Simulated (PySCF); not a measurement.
# SbH3 (stibine) at r2SCAN/STO-3G

Aim: the vertical ionisation energy of SbH3 (stibine) at r2SCAN/STO-3G, from 2 runs. 

The calculation is run with PySCF 2.14.0.

12 further runs of the same task are left out: 1 that didn't finish, 11 set aside as unsound or not needed.

**1. The structure to begin with**

SbH3: 4 atoms, total charge 0, spin state singlet. SMILES: `[SbH3]`. The shape is that of a PBE0-D4/def2-TZVP optimisation.

Bond lengths: Sb1–H2 1.707 Å, Sb1–H3 1.707 Å, Sb1–H4 1.707 Å. Angles: H2–Sb1–H3 91.4°, H2–Sb1–H4 91.4°, H3–Sb1–H4 91.4°.

**2. A single-point energy at r2SCAN/STO-3G**

input.xyz reads:

```xyz
4

Sb     0.456300    -0.309800    -0.464500
H      0.843900     0.072200     1.153900
H     -1.039100    -0.984400     0.008900
H     -0.261000     1.221900    -0.698300
```

input.py reads:

```python
# [SbH3]
from pyscf import gto, dft

mol = gto.Mole()
mol.atom = 'input.xyz'
mol.max_memory = 1860
mol.charge = 0
mol.verbose = 4
mol.basis = 'sto-3g'
mol.build()

ks = dft.RKS(mol, xc='r2scan')
ks.conv_tol = 1e-10
ks.grids.level = 5
ks.kernel()
if not ks.converged:
    ks = ks.newton().run(ks.mo_coeff, ks.mo_occ)

etot = ks.e_tot
print('E(%s) = %.9f' % ('R2SCAN', etot))
```

Command:

```bash
$ OMP_NUM_THREADS=1 python input.py
```

What it wrote:

```text
PySCF version 2.14.0

[INPUT] num. atoms = 4
[INPUT] num. electrons = 54
[INPUT] charge = 0
[INPUT] spin (= nelec alpha-beta = 2S) = 0
[INPUT] symmetry False subgroup None
[INPUT] Mole.unit = angstrom
[INPUT] Symbol           X                Y                Z      unit          X                Y                Z       unit  Magmom
[INPUT]  1 Sb     0.456300000000  -0.309800000000  -0.464500000000 AA    0.862282030639  -0.585437153390  -0.877777784860 Bohr   0.0
[INPUT]  2 H      0.843900000000   0.072200000000   1.153900000000 AA    1.594739876520   0.136438226194   2.180554975136 Bohr   0.0
[INPUT]  3 H     -1.039100000000  -0.984400000000   0.008900000000 AA   -1.963614416036  -1.860246397022   0.016818562509 Bohr   0.0
[INPUT]  4 H     -0.261000000000   1.221900000000  -0.698300000000 AA   -0.493218518511   2.309056351606  -1.319595752784 Bohr   0.0

nuclear repulsion = 48.0679193862251
number of shells = 14
number of NR pGTOs = 90
number of NR cGTOs = 30
basis = sto-3g
ecp = {}

******** <class 'pyscf.dft.rks.RKS'> ********
method = RKS
initial guess = minao
damping factor = 0
level_shift factor = 0
DIIS = <class 'pyscf.scf.diis.CDIIS'>
diis_start_cycle = 1
diis_space = 8
diis_damp = 0
SCF conv_tol = 1e-10
SCF conv_tol_grad = None
SCF max_cycles = 50
direct_scf = True
direct_scf_tol = 1e-13
XC library pyscf.dft.libxc version 7.0.0
    S. Lehtola, C. Steigemann, M. J.T. Oliveira, and M. A.L. Marques.,  SoftwareX 7, 1–5 (2018)
XC functionals = r2scan
    J. W. Furness, A. D. Kaplan, J. Ning, J. P. Perdew, and J. Sun.,  J. Phys. Chem. Lett. 11, 8208-8215 (2020)
    J. W. Furness, A. D. Kaplan, J. Ning, J. P. Perdew, and J. Sun.,  J. Phys. Chem. Lett. 11, 9248-9248 (2020)
    J. W. Furness, A. D. Kaplan, J. Ning, J. P. Perdew, and J. Sun.,  J. Phys. Chem. Lett. 11, 8208-8215 (2020)
    J. W. Furness, A. D. Kaplan, J. Ning, J. P. Perdew, and J. Sun.,  J. Phys. Chem. Lett. 11, 9248-9248 (2020)
radial grids:
    Treutler-Ahlrichs [JCP 102, 346 (1995); DOI:10.1063/1.469408] (M4) radial grids

becke partition: Becke, JCP 88, 2547 (1988); DOI:10.1063/1.454033
pruning grids: <function nwchem_prune>
grids dens level: 5
symmetrized grids: False
atomic radii adjust function: <function treutler_atomic_radii_adjust>
small_rho_cutoff = 0
Set gradient conv threshold to 1e-05
Initial guess from minao.
tot grids = 117624
init E= -6237.2910377449
  HOMO = -0.527321082480415  LUMO = -0.194155346547647  gap/eV = 9.06590
cycle= 1 E= -6255.32707029883  delta_E=  -18  |g|= 0.365  |ddm|= 2.12
  HOMO = -0.0805167708107983  LUMO = 0.163392923619081  gap/eV = 6.63712
cycle= 2 E= -6255.35346120766  delta_E= -0.0264  |g|= 0.254  |ddm|= 1.35
  HOMO = -0.13777283362511  LUMO = 0.150659437198357  gap/eV = 7.84864
cycle= 3 E= -6255.39211291059  delta_E= -0.0387  |g|= 0.0193  |ddm|= 0.659
  HOMO = -0.135520228372486  LUMO = 0.149175341326269  gap/eV = 7.74696
cycle= 4 E= -6255.39233667769  delta_E= -0.000224  |g|= 0.000412  |ddm|= 0.0449
  HOMO = -0.135570336849934  LUMO = 0.149058613620086  gap/eV = 7.74515
cycle= 5 E= -6255.39233677151  delta_E= -9.38e-08  |g|= 2.36e-05  |ddm|= 0.000931
  HOMO = -0.13556888046201  LUMO = 0.1490542253658  gap/eV = 7.74499
cycle= 6 E= -6255.39233677188  delta_E= -3.72e-10  |g|= 1.53e-06  |ddm|= 5.9e-05
  HOMO = -0.135568905003905  LUMO = 0.149054304226886  gap/eV = 7.74499
cycle= 7 E= -6255.39233677187  delta_E= 8.19e-12  |g|= 2.06e-07  |ddm|= 4.8e-06
  HOMO = -0.135568895692934  LUMO = 0.149054260070816  gap/eV = 7.74499
Extra cycle  E= -6255.39233677187  delta_E= 9.09e-13  |g|= 1.71e-07  |ddm|= 9.61e-07
converged SCF energy = -6255.39233677187
E(R2SCAN) = -6255.392336772
```

Run time: 3.6 s. Hardware: 1 thread of Arm Neoverse V2, shared host; peak memory 0.23 GiB.

**3. The doublet cation at the same level**

job.py reads:

```python
from pyscf import gto, dft

mol = gto.Mole()
mol.atom = '''
Sb     0.862282    -0.585437    -0.877778
H      1.594740     0.136438     2.180555
H     -1.963614    -1.860246     0.016819
H     -0.493219     2.309056    -1.319596
'''
mol.spin = 1
mol.charge = 1
mol.unit = 'bohr'
mol.verbose = 3
mol.max_memory = 1860
mol.basis = 'sto-3g'
mol.build()

ks = dft.UKS(mol)
ks.xc = 'r2scan'
ks.grids.level = 5
ks.conv_tol = 1e-10
ks.kernel()
if not ks.converged:
    ks = ks.newton().run(ks.mo_coeff, ks.mo_occ)

energy = ks.e_tot
print('Final energy', energy)
```

Command:

```bash
$ OMP_NUM_THREADS=1 python job.py
```

What it wrote:

```text
WARN: HOMO -0.527321091008649 >= LUMO -0.527321091008653

converged SCF energy = -6255.11188320102  <S^2> = 0.7528063  2S+1 = 2.0028043
Final energy -6255.111883201015
```

It took 6.3 s on 1 thread of Arm Neoverse V2, shared host; peak memory 0.24 GiB.

**4. Outcome**

At r2SCAN/STO-3G:

```
                                          quantity           value
                        singlet SbH3: total energy  -6255.39234 Eh
                       singlet SbH3: dipole moment          1.01 D
                         singlet SbH3: HOMO energy        -3.69 eV
                         singlet SbH3: LUMO energy         4.06 eV
                       singlet SbH3: HOMO–LUMO gap         7.74 eV
                      doublet cation: total energy  -6255.11188 Eh
doublet cation: HOMO energy (highest over α and β)       -13.75 eV
 doublet cation: LUMO energy (lowest over α and β)       -11.17 eV
                              doublet cation: ⟨S²⟩           0.753
vertical ionisation energy (to the doublet cation)        7.632 eV
```

What this shows: Removing an electron at fixed nuclei costs 7.63 eV (176 kcal/mol). −ε(HOMO) before ionisation, 3.69 eV, is 3.94 eV below this ionisation energy. In a minimal basis such a difference can be off by several eV, whatever the method. Mulliken charges (singlet SbH3) run from -0.10 on H2 to +0.29 on Sb1. Relativity is left out (singlet SbH3) although the molecule holds a heavy atom. Mulliken charges (doublet cation) run from +0.04 on H2 to +0.88 on Sb1.
